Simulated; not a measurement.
**InSb: interstitial Li**

Aim: put interstitial Li into a supercell of InSb (Imm2 host), relax it, and see where its spin, its levels and any extra charge sit.

Computed with an electronic-structure code (DFT PBE, scalar-relativistic, plane waves, PAW, unless a step's input says otherwise).

**1. The system as given**

The structure is orthorhombic, space group Imm2 (No. 44). The conventional cell has a = 5.853 Å, b = 6.159 Å, c = 3.161 Å, α = 90.00°, β = 90.00°, γ = 90.00°. In (site symmetry mm2) is surrounded by 6 Sb at 3.08 to 3.41 Å and 2 In at 3.16 Å. Around Sb (site symmetry mm2) lie 6 In at 3.08 to 3.41 Å and 2 Sb at 3.16 Å.

Structure file:

```cif
data_structure
_symmetry_space_group_name_H-M 'P 1'
_symmetry_Int_Tables_number 1
_cell_length_a 11.7062
_cell_length_b 12.3177
_cell_length_c 12.6432
_cell_angle_alpha 90.000
_cell_angle_beta 90.000
_cell_angle_gamma 90.000
_cell_volume 1823.06
loop_
_atom_site_label
_atom_site_type_symbol
_atom_site_fract_x
_atom_site_fract_y
_atom_site_fract_z
_atom_site_occupancy
In1 In 0.00000 0.25000 0.02441 1
In2 In 0.25000 0.00000 0.14941 1
In3 In 0.50000 0.25000 0.02441 1
In4 In 0.75000 0.00000 0.14941 1
In5 In 0.00000 0.75000 0.02441 1
In6 In 0.00000 0.25000 0.27442 1
In7 In 0.25000 0.50000 0.14941 1
In8 In 0.50000 0.75000 0.02441 1
In9 In 0.25000 0.00000 0.39942 1
In10 In 0.50000 0.25000 0.27442 1
In11 In 0.75000 0.50000 0.14941 1
In12 In 0.75000 0.00000 0.39942 1
In13 In 0.00000 0.75000 0.27442 1
In14 In 0.00000 0.25000 0.52441 1
In15 In 0.25000 0.50000 0.39942 1
In16 In 0.50000 0.75000 0.27442 1
In17 In 0.25000 0.00000 0.64941 1
In18 In 0.50000 0.25000 0.52441 1
In19 In 0.75000 0.50000 0.39942 1
In20 In 0.75000 0.00000 0.64941 1
In21 In 0.00000 0.75000 0.52441 1
In22 In 0.00000 0.25000 0.77441 1
In23 In 0.25000 0.50000 0.64941 1
In24 In 0.50000 0.75000 0.52441 1
In25 In 0.25000 0.00000 0.89941 1
In26 In 0.50000 0.25000 0.77441 1
In27 In 0.75000 0.50000 0.64941 1
In28 In 0.75000 0.00000 0.89941 1
In29 In 0.00000 0.75000 0.77441 1
In30 In 0.25000 0.50000 0.89941 1
In31 In 0.50000 0.75000 0.77441 1
In32 In 0.75000 0.50000 0.89941 1
Sb1 Sb 0.00000 0.00000 0.03788 1
Sb2 Sb 0.50000 0.00000 0.03788 1
Sb3 Sb 0.00000 0.50000 0.03788 1
Sb4 Sb 0.00000 0.00000 0.28788 1
Sb5 Sb 0.25000 0.25000 0.16288 1
Sb6 Sb 0.50000 0.50000 0.03788 1
Sb7 Sb 0.50000 0.00000 0.28788 1
Sb8 Sb 0.75000 0.25000 0.16288 1
Sb9 Sb 0.00000 0.50000 0.28788 1
Sb10 Sb 0.25000 0.75000 0.16288 1
Sb11 Sb 0.00000 0.00000 0.53788 1
Sb12 Sb 0.25000 0.25000 0.41288 1
Sb13 Sb 0.50000 0.50000 0.28788 1
Sb14 Sb 0.75000 0.75000 0.16288 1
Sb15 Sb 0.50000 0.00000 0.53788 1
Sb16 Sb 0.75000 0.25000 0.41288 1
Sb17 Sb 0.00000 0.50000 0.53788 1
Sb18 Sb 0.25000 0.75000 0.41288 1
Sb19 Sb 0.00000 0.00000 0.78788 1
Sb20 Sb 0.25000 0.25000 0.66288 1
Sb21 Sb 0.50000 0.50000 0.53788 1
Sb22 Sb 0.75000 0.75000 0.41288 1
Sb23 Sb 0.50000 0.00000 0.78788 1
Sb24 Sb 0.75000 0.25000 0.66288 1
Sb25 Sb 0.00000 0.50000 0.78788 1
Sb26 Sb 0.25000 0.75000 0.66288 1
Sb27 Sb 0.25000 0.25000 0.91288 1
Sb28 Sb 0.50000 0.50000 0.78788 1
Sb29 Sb 0.75000 0.75000 0.66288 1
Sb30 Sb 0.75000 0.25000 0.91288 1
Sb31 Sb 0.25000 0.75000 0.91288 1
Sb32 Sb 0.75000 0.75000 0.91288 1
```

The runs take a perfect supercell of 64 atoms; the defect goes to fractional position (0.583, 0.667, 0.917).

**2. The perfect supercell**

Contents of input.yaml:

```yaml
crystal:
  lattice:
    - [11.706156, 0.0, 0.0]
    - [0.0, 12.317744, 0.0]
    - [0.0, 0.0, 12.643168]
  atoms:
    - { symbol: In, position: [0.0, 0.25, 0.024415] }
    - { symbol: In, position: [0.25, 0.0, 0.149415] }
    - { symbol: In, position: [0.5, 0.25, 0.024415] }
    - { symbol: In, position: [0.75, 0.0, 0.149415] }
    - { symbol: In, position: [0.0, 0.75, 0.024415] }
    - { symbol: In, position: [0.0, 0.25, 0.274415] }
    - { symbol: In, position: [0.25, 0.5, 0.149415] }
    - { symbol: In, position: [0.5, 0.75, 0.024415] }
    - { symbol: In, position: [0.25, 0.0, 0.399415] }
    - { symbol: In, position: [0.5, 0.25, 0.274415] }
    - { symbol: In, position: [0.75, 0.5, 0.149415] }
    - { symbol: In, position: [0.75, 0.0, 0.399415] }
    - { symbol: In, position: [0.0, 0.75, 0.274415] }
    - { symbol: In, position: [0.0, 0.25, 0.524415] }
    - { symbol: In, position: [0.25, 0.5, 0.399415] }
    - { symbol: In, position: [0.5, 0.75, 0.274415] }
    - { symbol: In, position: [0.25, 0.0, 0.649415] }
    - { symbol: In, position: [0.5, 0.25, 0.524415] }
    - { symbol: In, position: [0.75, 0.5, 0.399415] }
    - { symbol: In, position: [0.75, 0.0, 0.649415] }
    - { symbol: In, position: [0.0, 0.75, 0.524415] }
    - { symbol: In, position: [0.0, 0.25, 0.774415] }
    - { symbol: In, position: [0.25, 0.5, 0.649415] }
    - { symbol: In, position: [0.5, 0.75, 0.524415] }
    - { symbol: In, position: [0.25, 0.0, 0.899415] }
    - { symbol: In, position: [0.5, 0.25, 0.774415] }
    - { symbol: In, position: [0.75, 0.5, 0.649415] }
    - { symbol: In, position: [0.75, 0.0, 0.899415] }
    - { symbol: In, position: [0.0, 0.75, 0.774415] }
    - { symbol: In, position: [0.25, 0.5, 0.899415] }
    - { symbol: In, position: [0.5, 0.75, 0.774415] }
    - { symbol: In, position: [0.75, 0.5, 0.899415] }
    - { symbol: Sb, position: [0.0, 0.0, 0.037878] }
    - { symbol: Sb, position: [0.5, 0.0, 0.037878] }
    - { symbol: Sb, position: [0.0, 0.5, 0.037878] }
    - { symbol: Sb, position: [0.0, 0.0, 0.287878] }
    - { symbol: Sb, position: [0.25, 0.25, 0.162878] }
    - { symbol: Sb, position: [0.5, 0.5, 0.037878] }
    - { symbol: Sb, position: [0.5, 0.0, 0.287878] }
    - { symbol: Sb, position: [0.75, 0.25, 0.162878] }
    - { symbol: Sb, position: [0.0, 0.5, 0.287878] }
    - { symbol: Sb, position: [0.25, 0.75, 0.162878] }
    - { symbol: Sb, position: [0.0, 0.0, 0.537878] }
    - { symbol: Sb, position: [0.25, 0.25, 0.412878] }
    - { symbol: Sb, position: [0.5, 0.5, 0.287878] }
    - { symbol: Sb, position: [0.75, 0.75, 0.162878] }
    - { symbol: Sb, position: [0.5, 0.0, 0.537878] }
    - { symbol: Sb, position: [0.75, 0.25, 0.412878] }
    - { symbol: Sb, position: [0.0, 0.5, 0.537878] }
    - { symbol: Sb, position: [0.25, 0.75, 0.412878] }
    - { symbol: Sb, position: [0.0, 0.0, 0.787878] }
    - { symbol: Sb, position: [0.25, 0.25, 0.662878] }
    - { symbol: Sb, position: [0.5, 0.5, 0.537878] }
    - { symbol: Sb, position: [0.75, 0.75, 0.412878] }
    - { symbol: Sb, position: [0.5, 0.0, 0.787878] }
    - { symbol: Sb, position: [0.75, 0.25, 0.662878] }
    - { symbol: Sb, position: [0.0, 0.5, 0.787878] }
    - { symbol: Sb, position: [0.25, 0.75, 0.662878] }
    - { symbol: Sb, position: [0.25, 0.25, 0.912878] }
    - { symbol: Sb, position: [0.5, 0.5, 0.787878] }
    - { symbol: Sb, position: [0.75, 0.75, 0.662878] }
    - { symbol: Sb, position: [0.75, 0.25, 0.912878] }
    - { symbol: Sb, position: [0.25, 0.75, 0.912878] }
    - { symbol: Sb, position: [0.75, 0.75, 0.912878] }
basis:
  ecutwfc: 420
  fft_grid_basis: typed
kpoints:
  mp_grid: { grid: [1, 1, 1] }
hamiltonian:
  xc: pbe
  pseudopotentials: { kind: paw }
scf:
  occupations: { method: gaussian, width: 0.05 }
output:
  forces: true
  stress: false
  eigenvalues: true
  bader: false
  write_density: true
  volumetric_format: npy
```

Launch:

```console
dft run input.yaml --threads 8 --pin off --max-ram 16384MiB --backend cpu --events-out ev --progress --plain --runs-dir out
```

The log of the run (excerpt; [...] marks lines left out):

```text
Warning: RAYON_NUM_THREADS=8 ignored (pool sized by the plan → 8); use --threads N
[...]
Pseudopotentials: kind: paw
Pseudopotential: In, paw, valence charge 13, recommended cutoff 420 eV (normal), In.paw
Pseudopotential: Sb, paw, valence charge 15, recommended cutoff 420 eV (normal), Sb.paw
Functional definition: PBE
[...]
Crystal: 64 atoms, lattice volume = 1823.062 Å³
Basis set: ecut = 420 eV, 35641 PW (Γ), exchange–correlation on 160×180×180 points (8 copies of the dense FFT grid, shifted against one another)
Bands: 538, of which v1, the nominal top of the filled ones, is band 448 counted from 1 (447 counted from 0)
Symmetry: 128 space group operations
[...]
SCF converged after 7 iterations
Free energy (F): -386629.557870 eV
[...]
E sigma→0 (E₀):  -386629.537341 eV
Entropy (-TS):   -0.041056 eV (-0.642 meV/atom)
Fermi energy:    9.509283 eV
[...]
--- Forces (eV/Å), atoms counted from 1 ---
  atom   1  In    -0.00000000    -0.00000000    -0.11457320
  atom   2  In    -0.00000000    -0.00000000    -0.11457320
  atom   3  In    -0.00000000    -0.00000000    -0.11457320
  atom   4  In    -0.00000000    -0.00000000    -0.11457320
  atom   5  In    -0.00000000    -0.00000000    -0.11457320
  atom   6  In    -0.00000000    -0.00000000    -0.11457320
  atom   7  In    -0.00000000    -0.00000000    -0.11457320
  atom   8  In    -0.00000000    -0.00000000    -0.11457320
[...]
--- Band table (eV) ---
[...]
```

Wall time 12 s (8 threads of Intel Xeon Platinum 8488C (Sapphire Rapids), shared host); peak memory 2.8 GiB.

(Continued in part 2 of 4.)
